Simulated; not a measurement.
# Ni3S4: structure and electronic properties

The task, for Ni3S4: find the equilibrium cell and compute bands, density of states and charges.

Computed with an electronic-structure code (DFT PBE, scalar-relativistic, plane waves, PAW, unless a step's input says otherwise).

## 1. The starting structure

Symmetry: Fd-3m, No. 227, cubic system. The conventional cell has a = 9.650 Å, b = 9.650 Å, c = 9.650 Å, α = 90.00°, β = 90.00°, γ = 90.00°. Around Ni (site symmetry -43m) lie 4 S at 2.10 Å. Ni (site symmetry -3m) has 6 S at 2.41 Å as nearest neighbours. Around S (site symmetry 3m) lie 4 Ni at 2.10 to 2.41 Å.

Structure file:

```
CELL_PARAMETERS angstrom
0.00000 4.82500 4.82500
4.82500 0.00000 4.82500
4.82500 4.82500 0.00000
ATOMIC_POSITIONS crystal
Ni 0.75000 0.75000 0.75000
Ni 0.50000 0.50000 0.50000
Ni 0.12500 0.12500 0.12500
Ni 0.62500 0.12500 0.12500
Ni 0.12500 0.12500 0.62500
Ni 0.12500 0.62500 0.12500
S 0.87550 0.87550 0.87550
S 0.87650 0.37450 0.37450
S 0.87550 0.87550 0.37350
S 0.37450 0.87650 0.37450
S 0.37350 0.87550 0.87550
S 0.37450 0.37450 0.37450
S 0.87550 0.37350 0.87550
S 0.37450 0.37450 0.87650
```

The structure comes from the Crystallography Open Database.

## 2. Quick check of gap, pressure and forces

input.yaml

```yaml
crystal:
  lattice:
    - [0.0, 4.825, 4.825]
    - [4.825, 0.0, 4.825]
    - [4.825, 4.825, 0.0]
  atoms:
    - { symbol: Ni, position: [0.75, 0.75, 0.75], spin: 2.0 }
    - { symbol: Ni, position: [0.5, 0.5, 0.5], spin: 2.0 }
    - { symbol: Ni, position: [0.125, 0.125, 0.125], spin: 2.0 }
    - { symbol: Ni, position: [0.625, 0.125, 0.125], spin: 2.0 }
    - { symbol: Ni, position: [0.125, 0.125, 0.625], spin: 2.0 }
    - { symbol: Ni, position: [0.125, 0.625, 0.125], spin: 2.0 }
    - { symbol: S, position: [0.8755, 0.8755, 0.8755] }
    - { symbol: S, position: [0.8765, 0.3745, 0.3745] }
    - { symbol: S, position: [0.8755, 0.8755, 0.3735] }
    - { symbol: S, position: [0.3745, 0.8765, 0.3745] }
    - { symbol: S, position: [0.3735, 0.8755, 0.8755] }
    - { symbol: S, position: [0.3745, 0.3745, 0.3745] }
    - { symbol: S, position: [0.8755, 0.3735, 0.8755] }
    - { symbol: S, position: [0.3745, 0.3745, 0.8765] }
basis:
  ecutwfc: 420
kpoints:
  mp_grid: { grid: [4, 4, 4] }
hamiltonian:
  xc: pbe
scf:
  occupations: { method: gaussian, width: 0.1 }
  lower_state_search: "off"
output:
  forces: true
  stress: true
  eigenvalues: true
  populations: true
magnetization:
  spin_polarized: true
```

Launch:

```
dft run input.yaml --threads 4 --pin off --max-ram 10240MiB --backend cpu --events-out ev --progress --plain --runs-dir out
```

Output (excerpt; [...] marks lines left out):

```text
Warning: RAYON_NUM_THREADS=4 ignored (pool sized by the plan → 4); use --threads N
[...]
Pseudopotentials: kind: paw
Pseudopotential: Ni, paw, valence charge 18, recommended cutoff 420 eV (normal), Ni.paw
Pseudopotential: S, paw, valence charge 6, recommended cutoff 420 eV (normal), S.paw
Functional definition: PBE
[...]
Crystal: 14 atoms, lattice volume = 224.658 Å³
Basis set: ecut = 420 eV, 4477 PW (Γ), exchange–correlation on 96×96×96 points (8 copies of the dense FFT grid, shifted against one another)
Bands: 101, of which v1, the nominal top of the filled ones, is band 78 counted from 1 (77 counted from 0)
Symmetry: 48 space group operations
Space group: Fd-3m (ITA 227), of the structure as read, at distance tolerance 6.1e-5 Å
Magnetic group: BNS 227.128 (UNI 1630), of the structure as read, at distance tolerance 6.1e-5 Å
k-points: 8 of 64
[...]
WARN: the starting moments were not kept: the SCF closed with an absolute magnetisation of 1.1e-5 μB, where they sum to 12 μB in size (6 sites). That is at most 0.1 of that sum. Measured as dr2_m measures the in/out step, that magnetisation stands 4.5e-11 eV from none, at or under the [...]
  atom   7  S      1.26842672     1.26842672     1.26842672
  atom   8  S     -1.26842672     1.26842672     1.26842672
[...]
--- Stress (GPa, compression-positive) ---
       -5.572647       0.000000      -0.000000
        0.000000      -5.572647       0.000000
        0.000000      -0.000000      -5.572647
  P = ⅓ Tr σ = -5.5726 GPa (-55.726 kbar)
--- Band table (eV; the first three rows and the last of 16) ---
[...]
--- Löwdin populations: 14 sites ---
  site symbol       q [e]    m [muB]
     0     Ni     17.3557    -0.0000
     1     Ni     17.3557    -0.0000
     2     Ni     17.3101     0.0000
     3     Ni     17.3101     0.0000
     4     Ni     17.3101     0.0000
     5     Ni     17.3101     0.0000
     6      S      6.3365    -0.0000
     7      S      6.3365    -0.0000
     8      S      6.3365    -0.0000
     9      S      6.3365    -0.0000
    10      S      6.3365    -0.0000
    11      S      6.3365    -0.0000
    12      S      6.3365    -0.0000
    13      S      6.3365    -0.0000
  spilling = 0.008690 (of n_electrons = 156.000000)
```

It took 15 s on 4 threads of an Arm CPU, shared host; peak memory 0.95 GiB.

Per atom:

```tsv
atom	Löwdin electrons
Ni1	17.36
Ni2	17.36
Ni3	17.31
Ni4	17.31
Ni5	17.31
Ni6	17.31
S7	6.34
S8	6.34
S9	6.34
S10	6.34
S11	6.34
S12	6.34
S13	6.34
S14	6.34
```

The Löwdin counts miss 1.36 of the 156 electrons, which the atomic orbitals do not span, so they are no charges.

From the probe: pressure -5.6 GPa, largest force 2.20 eV/Å, gap on this mesh none (metal). Stress or forces are large, so a loose relaxation on a coarse mesh comes first.

(Continued in part 2 of 4.)
